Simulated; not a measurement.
# ReAs3Os2: one candidate of a structure search, part 3 of 4

Where does this trial cell of ReAs3Os2 go when cell and atoms are let free?

DFT PBE, scalar-relativistic, plane waves, PAW. The steps go on from the part before.

## 4. Coarse relaxation, continued

The end of the coarse run is made exact in the group found at a tolerance of 0.06 Å and reduced to its primitive cell.

Contents of input.yaml:

```yaml
crystal:
  lattice:
    - [5.1764423461, 0.0, 0.0]
    - [-2.5882211731, 4.482930573, 0.0]
    - [0.0, 0.0, 4.345387461]
  atoms:
    - { symbol: Re, position: [0.0, 0.0, 0.0] }
    - { symbol: As, position: [0.5, 0.0, 0.5] }
    - { symbol: As, position: [0.5, 0.5, 0.5] }
    - { symbol: As, position: [0.0, 0.5, 0.5] }
    - { symbol: Os, position: [0.3333333333, 0.6666666667, 0.0] }
    - { symbol: Os, position: [0.6666666667, 0.3333333333, 0.0] }
basis:
  ecutwfc: 420
kpoints:
  mp_grid: { grid: [6, 6, 4] }
hamiltonian:
  xc: pbe
scf:
  occupations: { method: gaussian, width: 0.1 }
  lower_state_search: "off"
output:
  forces: true
  stress: true
  eigenvalues: true
relax:
  adjacent_minimum: "off"
  f_tol: 0.04
  max_steps: 70
  cell: { stress_tol: 0.4 }
```

Command:

```
> dft run input.yaml --threads 1 --pin off --max-ram 2560MiB --backend cpu --events-out ev --progress --plain --runs-dir out
```

The program printed:

```text
Warning: RAYON_NUM_THREADS=1 ignored (pool sized by the plan → 1); use --threads N
Engine: dft, aarch64-unknown-linux-gnu
Pseudopotentials: kind: paw
Pseudopotential: Re, paw, valence charge 15, recommended cutoff 420 eV (normal), Re.paw
Pseudopotential: As, paw, valence charge 15, recommended cutoff 420 eV (normal), As.paw
Pseudopotential: Os, paw, valence charge 16, recommended cutoff 420 eV (normal), Os.paw
Functional definition: PBE
  parameter kappa = 0.804
  parameter beta = 0.06672455060314922
  exchange = pbe_x(kappa = kappa, mu = beta*pi^2/3)
  correlation = pbe_c(beta = beta)
Crystal: 6 atoms, lattice volume = 100.837 Å³
Basis set: ecut = 420 eV, 1965 PW (Γ), exchange–correlation on 72×72×60 points (8 copies of the dense FFT grid, shifted against one another)
Bands: 56, of which v1, the nominal top of the filled ones, is band 46 counted from 1 (45 counted from 0)
Symmetry: 24 space group operations
Space group: P6/mmm (ITA 191), of the structure as read, at distance tolerance 4.7e-5 Å
k-points: 21 of 144
Non-local potential: Re, projectors of the file, l = 0: 3, l = 1: 2, l = 2: 2, l = 3: 1
Non-local potential: As, projectors of the file, l = 0: 2, l = 1: 2, l = 2: 3, l = 3: 1
Non-local potential: Os, projectors of the file, l = 0: 3, l = 1: 2, l = 2: 2, l = 3: 1
PAW form: soft (Blöchl's): semilocal exchange-correlation on the pseudo side does not see the compensation charge
PAW one-centre angular grid: Re, 590 points (default); XC on 64 Gauss nodes
PAW one-centre angular grid: As, 590 points (default); XC on 64 Gauss nodes
PAW one-centre angular grid: Os, 590 points (default); XC on 64 Gauss nodes
Initial density: superposition of atomic densities (neutral atoms: chi_scale 0, normalization atom), corrected by the library's trained network
Initial wavefunctions: pseudopotential atomic-orbital guess
Functional: x = pbe(κ = 0.804, μ = 0.2195149727645171), c = pbe(β = 0.06672455060314922)
SCF iter   1: F=—  HF=-48198.102025 eV  |F-HF|=—  |Δ(HF+E_count)|=         —  Δρ=1.52e-2  dr2=3.30e-1  ethr=1.77e-3  ⟨swp⟩=6.0  Hψ=3941  notcnv=0  defer=1
preconditioner: auto → Kerker (q_TF=auto, 2.687 Å⁻¹)  [metal: Δε(μ)=0.015 eV  Ē_g=7.103 eV  σ=0.100 eV  W_gap=0.08  n_scr=26 (ndim 8)  ℏωp=22.8 eV  f_vac=0.000  D(μ)=6.97/eV (n_scr^D=70)]
SCF iter   2: F=—  HF=-48198.059276 eV  |F-HF|=—  |Δ(HF+E_count)|=   4.27e-2  Δρ=6.80e-3  dr2=7.90e-2  ethr=3.59e-4  ⟨swp⟩=1.0  Hψ=1365  notcnv=0  defer=2
SCF iter   3: F=—  HF=-48198.045567 eV  |F-HF|=—  |Δ(HF+E_count)|=   1.37e-2  Δρ=2.50e-3  dr2=1.47e-2  ethr=8.59e-5  ⟨swp⟩=1.5  Hψ=1158  notcnv=0  defer=2
SCF iter   4: F=—  HF=-48198.043499 eV  |F-HF|=—  |Δ(HF+E_count)|=   2.07e-3  Δρ=4.67e-4  dr2=4.71e-4  ethr=1.60e-5  ⟨swp⟩=1.9  Hψ=1236  notcnv=0  defer=2
SCF iter   5: F=—  HF=-48198.043454 eV  |F-HF|=—  |Δ(HF+E_count)|=   4.51e-5  Δρ=9.90e-5  dr2=9.47e-6  ethr=5.12e-7  ⟨swp⟩=2.0  Hψ=1406  notcnv=0  defer=2
SCF iter   6: F=—  HF=-48198.043444 eV  |F-HF|=—  |Δ(HF+E_count)|=   1.01e-5  Δρ=1.72e-5  dr2=4.74e-7  ethr=1.03e-8  ⟨swp⟩=2.3  Hψ=1635  notcnv=0  defer=3
SCF iter   7: F=—  HF=-48198.043444 eV  |F-HF|=—  |Δ(HF+E_count)|=   2.48e-8  Δρ=9.61e-6  dr2=1.41e-7  ethr=1.09e-10  ⟨swp⟩=8.5  Hψ=4848  notcnv=0
SCF iter   8: F=-48198.043444 eV  HF=-48198.043444 eV  |F-HF|=6.09e-9  |Δ(HF+E_count)|=   9.11e-8  Δρ=3.78e-6  dr2=1.84e-8  ethr=1.09e-10  ⟨swp⟩=4.1  Hψ=3615  notcnv=0
SCF 1 converged in 8 iterations: F = -48198.043444 eV  dr2 = 1.84e-8
relax step   1: F+E_penalty+E_count = -48198.04344407 eV  Δ(F+E_penalty+E_count) = +0.000e0 eV  max|allowed force component| = 4.472e-17 eV/Å  Δτ_max = 0.0000 Å  P = -0.667 GPa  Ω = 100.837 Å³  (8 SCF iters, dr2 threshold 1.00e-7 eV, accepted)
Crystal: 6 atoms, lattice volume = 100.423 Å³
Basis set: ecut = 420 eV, 1977 PW (Γ), exchange–correlation on 72×72×60 points (8 copies of the dense FFT grid, shifted against one another)
Initial density: handed on by an earlier stage of this run
Initial wavefunctions: those handed on with the density
iter 1 solved again at ethr=1.68e-5 eV; its pass at ethr=3.10e-3 eV (dr2=1.54e-2 eV) is discarded
SCF iter   1: F=—  HF=-48198.095248 eV  |F-HF|=—  |Δ(HF+E_count)|=         —  Δρ=5.63e-3  dr2=1.57e-2  ethr=1.68e-5  ⟨swp⟩=1.8  Hψ=5328  notcnv=0
preconditioner: auto → Kerker (q_TF=auto, 2.689 Å⁻¹)  [metal: Δε(μ)=0.007 eV  Ē_g=7.151 eV  σ=0.100 eV  W_gap=0.04  n_scr=26 (ndim 8)  ℏωp=22.8 eV  f_vac=0.000  D(μ)=7.62/eV (n_scr^D=82)]
SCF iter   2: F=—  HF=-48198.093588 eV  |F-HF|=—  |Δ(HF+E_count)|=   1.66e-3  Δρ=3.15e-3  dr2=4.66e-3  ethr=1.68e-5  ⟨swp⟩=1.0  Hψ=1176  notcnv=0
SCF iter   3: F=—  HF=-48198.092936 eV  |F-HF|=—  |Δ(HF+E_count)|=   6.52e-4  Δρ=4.17e-4  dr2=1.29e-4  ethr=5.07e-6  ⟨swp⟩=1.7  Hψ=1206  notcnv=0
SCF iter   4: F=—  HF=-48198.092925 eV  |F-HF|=—  |Δ(HF+E_count)|=   1.10e-5  Δρ=1.63e-4  dr2=4.02e-5  ethr=1.41e-7  ⟨swp⟩=2.0  Hψ=1877  notcnv=0
SCF iter   5: F=—  HF=-48198.092922 eV  |F-HF|=—  |Δ(HF+E_count)|=   3.13e-6  Δρ=6.07e-5  dr2=5.55e-6  ethr=4.37e-8  ⟨swp⟩=2.0  Hψ=1625  notcnv=0
SCF iter   6: F=-48198.092922 eV  HF=-48198.092922 eV  |F-HF|=2.59e-7  |Δ(HF+E_count)|=   4.34e-8  Δρ=1.57e-5  dr2=3.79e-7  ethr=6.52e-10  ⟨swp⟩=3.1  Hψ=4337  notcnv=0
SCF 2 converged in 6 iterations: F = -48198.092922 eV  dr2 = 3.79e-7
relax step   2: F+E_penalty+E_count = -48198.09292155 eV  Δ(F+E_penalty+E_count) = -4.948e-2 eV  max|allowed force component| = 9.252e-17 eV/Å  Δτ_max = 0.0000 Å  P = -0.136 GPa  Ω = 100.423 Å³  energy of the carried Pulay correction = +1.532e-4 eV  (6 SCF iters, dr2 threshold 6.00e-7 eV, accepted)
Crystal: 6 atoms, lattice volume = 102.279 Å³
Basis set: ecut = 420 eV, 2023 PW (Γ), exchange–correlation on 72×72×60 points (8 copies of the dense FFT grid, shifted against one another)
iter 1 solved again at ethr=1.02e-4 eV; its pass at ethr=3.10e-3 eV (dr2=9.38e-2 eV) is discarded
SCF iter   1: F=—  HF=-48198.181630 eV  |F-HF|=—  |Δ(HF+E_count)|=         —  Δρ=1.45e-2  dr2=9.89e-2  ethr=1.02e-4  ⟨swp⟩=2.0  Hψ=6383  notcnv=0
preconditioner: auto → Resta (q_TF=auto, 2.681 Å⁻¹)  ε∞=11.2  [insulator: Δε(μ)=0.114 eV  Ē_g=7.081 eV  σ=0.100 eV  W_gap=0.53  n_scr=26 (ndim 8)  ℏωp=22.6 eV  f_vac=0.000  D(μ)=2.88/eV (n_scr^D=20)  ε∞_Penn≈11.2]
SCF iter   2: F=—  HF=-48198.169595 eV  |F-HF|=—  |Δ(HF+E_count)|=   1.20e-2  Δρ=7.70e-3  dr2=2.75e-2  ethr=1.02e-4  ⟨swp⟩=1.0  Hψ=1176  notcnv=0
SCF iter   3: F=—  HF=-48198.165972 eV  |F-HF|=—  |Δ(HF+E_count)|=   3.62e-3  Δρ=8.78e-4  dr2=8.23e-4  ethr=2.98e-5  ⟨swp⟩=2.5  Hψ=1872  notcnv=0
SCF iter   4: F=—  HF=-48198.165777 eV  |F-HF|=—  |Δ(HF+E_count)|=   1.95e-4  Δρ=3.71e-4  dr2=2.16e-4  ethr=8.95e-7  ⟨swp⟩=2.0  Hψ=1894  notcnv=0
SCF iter   5: F=—  HF=-48198.165678 eV  |F-HF|=—  |Δ(HF+E_count)|=   9.90e-5  Δρ=1.11e-4  dr2=2.09e-5  ethr=2.35e-7  ⟨swp⟩=2.0  Hψ=1848  notcnv=0
SCF iter   6: F=—  HF=-48198.165673 eV  |F-HF|=—  |Δ(HF+E_count)|=   4.72e-6  Δρ=3.12e-5  dr2=1.54e-6  ethr=2.28e-8  ⟨swp⟩=2.0  Hψ=1941  notcnv=0
SCF iter   7: F=-48198.165673 eV  HF=-48198.165673 eV  |F-HF|=1.97e-8  |Δ(HF+E_count)|=   2.62e-7  Δρ=7.34e-6  dr2=7.05e-8  ethr=6.52e-10  ⟨swp⟩=6.1  Hψ=5254  notcnv=0
SCF 3 converged in 7 iterations: F = -48198.165673 eV  dr2 = 7.05e-8
relax step   3: F+E_penalty+E_count = -48198.16567271 eV  Δ(F+E_penalty+E_count) = -7.275e-2 eV  max|allowed force component| = 4.134e-17 eV/Å  Δτ_max = 0.0000 Å  P = -2.981 GPa  Ω = 102.279 Å³  energy of the carried Pulay correction = -4.464e-4 eV  (7 SCF iters, dr2 threshold 6.00e-7 eV, accepted)
[... 11 lines left out ...]
relax step   4: F+E_penalty+E_count = -48198.16514372 eV  Δ(F+E_penalty+E_count) = +5.290e-4 eV  max|allowed force component| = 4.163e-17 eV/Å  Δτ_max = 0.0000 Å  P = +3.516 GPa  Ω = 98.506 Å³  energy of the carried Pulay correction = +8.512e-4 eV  (6 SCF iters, dr2 threshold 6.00e-7 eV, rejected (line search))
[... 13 lines left out ...]
relax step   5: F+E_penalty+E_count = -48198.18477755 eV  Δ(F+E_penalty+E_count) = -1.910e-2 eV  max|allowed force component| = 9.252e-18 eV/Å  Δτ_max = 0.0000 Å  P = -1.061 GPa  Ω = 100.991 Å³  energy of the carried Pulay correction = -1.089e-5 eV  (8 SCF iters, accepted)
[... 10 lines left out ...]
relax step   6: F+E_penalty+E_count = -48198.18745938 eV  Δ(F+E_penalty+E_count) = -2.682e-3 eV  max|allowed force component| = 9.917e-17 eV/Å  Δτ_max = 0.0000 Å  P = -0.062 GPa  Ω = 100.311 Å³  energy of the carried Pulay correction = +2.200e-4 eV  (6 SCF iters, dr2 threshold 6.00e-7 eV, accepted)
[... 12 lines left out ...]
relax step   7: F+E_penalty+E_count = -48198.18775510 eV  Δ(F+E_penalty+E_count) = -2.957e-4 eV  max|allowed force component| = 6.447e-17 eV/Å  Δτ_max = 0.0000 Å  P = -0.012 GPa  Ω = 100.314 Å³  energy of the carried Pulay correction = +2.198e-4 eV  (6 SCF iters, dr2 threshold 4.04e-7 eV, accepted)
Initial wavefunctions: pseudopotential atomic-orbital guess (no wavefunctions were taken with the density)
iter 1 solved again at ethr=1.42e-7 eV; its pass at ethr=3.10e-3 eV (dr2=1.31e-4 eV) is discarded
SCF iter   1: F=—  HF=-48198.187375 eV  |F-HF|=—  |Δ(HF+E_count)|=         —  Δρ=3.02e-4  dr2=4.49e-6  ethr=1.42e-7  ⟨swp⟩=3.1  Hψ=6639  notcnv=0
preconditioner: auto → Kerker (q_TF=auto, 2.689 Å⁻¹)  [metal: Δε(μ)=0.086 eV  Ē_g=7.217 eV  σ=0.100 eV  W_gap=0.42  n_scr=26 (ndim 8)  ℏωp=22.9 eV  f_vac=0.000  D(μ)=2.88/eV (n_scr^D=20)]
SCF iter   2: F=—  HF=-48198.187463 eV  |F-HF|=—  |Δ(HF+E_count)|=   8.78e-5  Δρ=1.54e-4  dr2=1.16e-6  ethr=4.88e-9  ⟨swp⟩=1.7  Hψ=1244  notcnv=0
SCF iter   3: F=—  HF=-48198.187507 eV  |F-HF|=—  |Δ(HF+E_count)|=   4.43e-5  Δρ=5.38e-6  dr2=1.23e-8  ethr=1.26e-9  ⟨swp⟩=2.4  Hψ=1728  notcnv=0
iter 4 did not close the SCF: its close was put off for the readings that it lacked (scf_convergence_deferred on its scf_iter line)
SCF iter   4: F=-48198.187507 eV  HF=-48198.187507 eV  |F-HF|=2.69e-10  |Δ(HF+E_count)|=   1.57e-8  Δρ=6.02e-7  dr2=3.78e-10  ethr=1.33e-11  ⟨swp⟩=2.2  Hψ=2095  notcnv=0
iter 5 did not close the SCF: its close was put off for the readings that it lacked (scf_convergence_deferred on its scf_iter line)
SCF iter   5: F=-48198.187507 eV  HF=-48198.187507 eV  |F-HF|=1.67e-10  |Δ(HF+E_count)|=  7.28e-12  Δρ=2.75e-7  dr2=1.74e-10  ethr=1.00e-12  ⟨swp⟩=2.0  Hψ=1554  notcnv=0
SCF iter   6: F=-48198.187507 eV  HF=-48198.187507 eV  |F-HF|=3.64e-11  |Δ(HF+E_count)|=  5.09e-11  Δρ=1.20e-7  dr2=4.17e-11  ethr=1.00e-12  ⟨swp⟩=2.0  Hψ=3149  notcnv=0
SCF 8 converged in 6 iterations: F = -48198.187507 eV  dr2 = 4.17e-11
relax step   8: F+E_penalty+E_count = -48198.18750745 eV  Δ(F+E_penalty+E_count) = +2.476e-4 eV  max|allowed force component| = 6.447e-17 eV/Å  Δτ_max = 0.0000 Å  P = -0.006 GPa  Ω = 100.314 Å³  stress off target by 2.25e-2 GPa  SCF on the basis re-selected at this cell (its energy is not comparable with the rows above)  (6 SCF iters)
basis re-selected at this cell: Δ(F+E_penalty+E_count) = +2.476e-4 eV, ΔP = +0.006 GPa vs the last step (what re-selecting the basis moved, of the pressure what is left beyond the Pulay correction that the steps carried, after the strain that the cell walked since its last selection, with what the two solves' SCF thresholds leave and, on support functions, any second-order correction that the steps lacked; it is no measure of the basis error at this ecutwfc). This SCF's stress stands 2.25e-2 GPa from its target on what of the cell is left free (relax.cell.stress_tol is 4.00e-1 GPa) and its largest allowed force component is 6.45e-17 eV/Å (relax.f_tol is 4.00e-2 eV/Å): within both
SCF converged after 6 iterations
Free energy (F): -48198.187507 eV
Harris-Foulkes:  -48198.187507 eV  (|F-HF|=3.64e-11)
Internal energy: -48198.173108 eV  (E = F + TS)
E sigma→0 (E₀):  -48198.180308 eV
Entropy (-TS):   -0.014399 eV (-2.400 meV/atom)
Fermi energy:    18.098231 eV
--- Per-component energies (eV) ---
  E_band       = -924.297372
  E_kinetic    = 1978.282522
  E_local      = -7590.713353  (includes V_loc(G=0)·N_el)
  E_nonlocal   = -1959.014983
  E_hartree    = 3812.979566
  E_xc         = -1172.589248
  E_vxc        = -1107.125852  (∫ρ·V_xc dr)
  E_paw        = -32192.215664  (= ΣΔE_a)
  E_vpaw       = 128.314987  (= ΣTr[D̂ρ^β])
  E_aug_tail   = -0.000156  (compensation charges beyond the density's cutoff)
  E_ewald      = -11074.901793
  E_smearing   = -0.014399  (= −TS)
  E_closure    = 0.000000  (closes the sum)
  Σ components = -48198.187507   (vs F -48198.187507, Δ=0.00e0)
--- Forces (eV/Å), atoms counted from 1 ---
  atom   1  Re     0.00000000     0.00000000     0.00000000
  atom   2  As    -0.00000000     0.00000000     0.00000000
  atom   3  As     0.00000000     0.00000000     0.00000000
  atom   4  As    -0.00000000    -0.00000000     0.00000000
  atom   5  Os    -0.00000000    -0.00000000     0.00000000
  atom   6  Os     0.00000000     0.00000000    -0.00000000
  max |Σ_I F_I| component: 1.39e-17 eV/Å
--- Stress (GPa, compression-positive) ---
        0.002020      -0.000000       0.000000
       -0.000000       0.002020      -0.000000
        0.000000       0.000000      -0.022473
  P = ⅓ Tr σ = -0.0061 GPa (-0.061 kbar)
--- Band table (eV; the first three rows and the last of 21) ---
  k-point 0: bands = ["-68.0041", "-67.9961", "-61.8560", "-27.7008", "-27.6832", "-27.4751", "-27.4751", "-27.3702", "-27.3702", "-23.7070", "-23.7070", "-23.6808", "-18.7454", "-18.7398", "-18.7398", "-18.6771", "-18.6771", "-18.6369", "-18.6369", "-18.6290", "-18.6249", "-18.6234", "-18.6151", "-18.5949", "-18.5949", "-18.5627", "-18.5627", "2.2768", "7.6761", "7.6761", "8.3289", "12.2724", "12.2724", "12.4104", "12.6145", "12.6145", "13.6739", "15.4376", "15.4376", "15.8622", "16.0478", "16.0478", "17.0462", "17.0462", "17.3380", "17.3380", "18.0674", "18.0674", "19.0882", "19.7585", "21.1898", "21.8753", "23.3626", "23.3871", "23.3871", "24.0202"]
  k-point 1: bands = ["-68.0040", "-67.9960", "-61.8560", "-27.7085", "-27.6838", "-27.4735", "-27.4735", "-27.3709", "-27.3709", "-23.7067", "-23.7067", "-23.6841", "-18.7429", "-18.7399", "-18.7399", "-18.6778", "-18.6778", "-18.6359", "-18.6359", "-18.6341", "-18.6271", "-18.6249", "-18.6152", "-18.5929", "-18.5929", "-18.5637", "-18.5637", "2.7672", "7.4243", "7.4243", "9.0881", "10.5110", "11.9932", "11.9932", "12.9967", "12.9967", "14.0161", "15.2035", "15.2035", "16.2913", "16.2913", "16.7559", "17.5154", "17.5154", "17.6002", "17.6473", "17.6473", "18.3672", "18.3672", "20.1126", "20.6196", "22.0926", "22.1050", "22.1050", "22.9394", "23.7030"]
  k-point 2: bands = ["-68.0040", "-67.9960", "-61.8559", "-27.7161", "-27.6844", "-27.4720", "-27.4720", "-27.3715", "-27.3715", "-23.7065", "-23.7065", "-23.6875", "-18.7405", "-18.7399", "-18.7399", "-18.6784", "-18.6784", "-18.6447", "-18.6349", "-18.6349", "-18.6252", "-18.6249", "-18.6153", "-18.5908", "-18.5908", "-18.5646", "-18.5646", "3.4128", "7.2040", "7.2040", "8.9399", "10.2338", "11.7295", "11.7295", "13.3275", "13.3275", "14.3838", "15.2632", "15.2632", "15.2930", "16.5067", "16.5067", "17.0946", "17.0946", "18.3704", "18.3704", "18.4276", "19.2350", "19.4145", "19.4145", "20.2655", "20.5082", "20.5082", "21.0000", "22.3432", "23.2249"]
  k-point 20: bands = ["-68.0000", "-68.0000", "-61.8559", "-27.7002", "-27.7002", "-27.4822", "-27.4222", "-27.4222", "-27.3597", "-23.7071", "-23.7071", "-23.6875", "-18.7304", "-18.7077", "-18.7077", "-18.6799", "-18.6799", "-18.6794", "-18.6323", "-18.6273", "-18.6273", "-18.6157", "-18.6157", "-18.5994", "-18.5994", "-18.5936", "-18.5730", "4.6932", "4.6932", "6.6360", "10.8330", "10.8330", "12.4070", "12.4070", "13.3642", "13.5658", "14.7352", "14.7609", "14.8883", "14.8883", "16.1269", "16.1269", "17.0678", "17.0678", "17.9296", "18.1700", "18.3300", "18.4970", "18.4970", "19.2019", "19.2019", "20.0109", "20.0109", "22.3621", "23.4210", "24.1953"]
--- Relaxed structure (7 steps of the walk, 6 accepted, 1 SCFs on fresh bases) ---
  F+E_penalty+E_count = -48198.18750745 eV   max|allowed force component| = 6.447e-17 eV/Å   (the final SCF, on the basis selected at the relaxed cell)
  cell:  # Å, volume = 100.3143 Å³
    - [5.3454423145670935, 2.981000630070146e-11, 1.3208344071343642e-33]
    - [-2.672721157309363, 4.629288838864487, -2.87667724571616e-33]
    - [4.195384899479984e-34, -2.1520077006707597e-33, 4.053825380585706]
  atoms:
    - { symbol: Re, position: [-6.765981892421963e-35, -2.0731348405060928e-35, 7.340706666597895e-35] }
    - { symbol: As, position: [0.5, 4.038970159070993e-28, 0.5000000000000001] }
    - { symbol: As, position: [0.5, 0.49999999999999994, 0.5000000000000001] }
    - { symbol: As, position: [7.697433504269416e-35, 0.5, 0.5000000000000001] }
    - { symbol: Os, position: [0.3333333333333333, 0.6666666666666667, -2.354566289286137e-35] }
    - { symbol: Os, position: [0.6666666666666667, 0.3333333333333333, 1.094180805021195e-34] }
```

Run time: 60 s. Hardware: 1 thread of Arm Neoverse V1, shared host; peak memory 0.41 GiB.

The steps of the relaxation:

```
step  E - E(step 1) (eV/cell)  largest force component (eV/Å)  pressure (GPa)  volume (Å³)
   1                   0.0000                          0.0000           -0.67       100.84
   2                  -0.0495                          0.0000           -0.14       100.42
   3                  -0.1222                          0.0000           -2.98       102.28
   4                  -0.1217                          0.0000            3.52        98.51
   5                  -0.1413                          0.0000           -1.06       100.99
   6                  -0.1440                          0.0000           -0.06       100.31
   7                  -0.1443                          0.0000           -0.01       100.31
   8                  -0.1441                          0.0000           -0.01       100.31
```

Step 1 is the start. Step 8 repeats the geometry before it on a plane-wave basis chosen anew for that cell, so its energy need not be comparable with the rows above. Step 4 was tried and not accepted.

|  | before | after | change |
| --- | --- | --- | --- |
| a (Å) | 5.176 | 5.345 | +3.3 % |
| b (Å) | 5.176 | 5.345 | +3.3 % |
| c (Å) | 4.345 | 4.054 | -6.7 % |
| volume (Å³/atom) | 16.81 | 16.72 | -0.5 % |
| shortest distance (Å) | 2.588 | 2.547 | -1.6 % |
| space group (0.01 Å) | P6/mmm | P6/mmm | same |

The run keeps the 24 symmetry operations of the start, so it could not have lowered the symmetry.

## 5. Spin check on a coarse mesh

Contents of input.yaml:

```yaml
crystal:
  lattice:
    - [5.3454423146, 0.0, 0.0]
    - [-2.6727211573, 4.6292888389, 0.0]
    - [0.0, 0.0, 4.0538253806]
  atoms:
    - { symbol: Re, position: [0.0, 0.0, 0.0], spin: 1.0 }
    - { symbol: As, position: [0.5, 0.0, 0.5] }
    - { symbol: As, position: [0.5, 0.5, 0.5] }
    - { symbol: As, position: [0.0, 0.5, 0.5] }
    - { symbol: Os, position: [0.3333333333, 0.6666666667, 0.0], spin: 1.0 }
    - { symbol: Os, position: [0.6666666667, 0.3333333333, 0.0], spin: 1.0 }
basis:
  ecutwfc: 420
kpoints:
  mp_grid: { grid: [6, 6, 4] }
hamiltonian:
  xc: pbe
scf:
  occupations: { method: gaussian, width: 0.1 }
  lower_state_search: "off"
output:
  forces: true
  stress: true
  eigenvalues: true
  populations: true
magnetization:
  spin_polarized: true
```

Command:

```
> dft run input.yaml --threads 1 --pin off --max-ram 2560MiB --backend cpu --events-out ev --progress --plain --runs-dir out
```

The program printed, cut to the lines that bear on the results:

```text
[...]
SCF converged after 20 iterations
Magnetization: -0.0000 μB (46.0000 up, 46.0000 down)
Absolute magnetization: 0.0000 μB (∫|ρ↑−ρ↓|, with the PAW one-centre terms)
Spin contamination: 0.0000 ħ² per cell (⟨S²⟩ above its minimum at these occupations)
[...]
        0.000000       0.000000      -0.022467
  P = ⅓ Tr σ = -0.0061 GPa (-0.061 kbar)
--- Band table (eV; the first three rows and the last of 42) ---
[...]
--- Löwdin populations: 6 sites ---
  site symbol       q [e]    m [muB]
     0     Re     14.8396     0.0000
     1     As     14.9435    -0.0000
     2     As     14.9435    -0.0000
     3     As     14.9435    -0.0000
     4     Os     15.8397    -0.0000
     5     Os     15.8397    -0.0000
  spilling = 0.007070 (of n_electrons = 92.000000)
```

It took 32 s on 1 thread of Arm Neoverse V1, shared host; peak memory 0.47 GiB.

By site:

```csv
atom,Löwdin electrons
Re1,14.84
As2,14.94
As3,14.94
As4,14.94
Os5,15.84
Os6,15.84
```

The Löwdin counts miss 0.65 of the 92 electrons, which the atomic orbitals do not span, so they are no charges.

The same cell is solved with trial moments on Os and Re. The largest site moment that stays is 0.00 μB and the cell's total 0.00 μB. The workflow keeps spin only above 0.25 μB on a site, so the next run goes without spin.

(Part 3 of 4 ends here.)
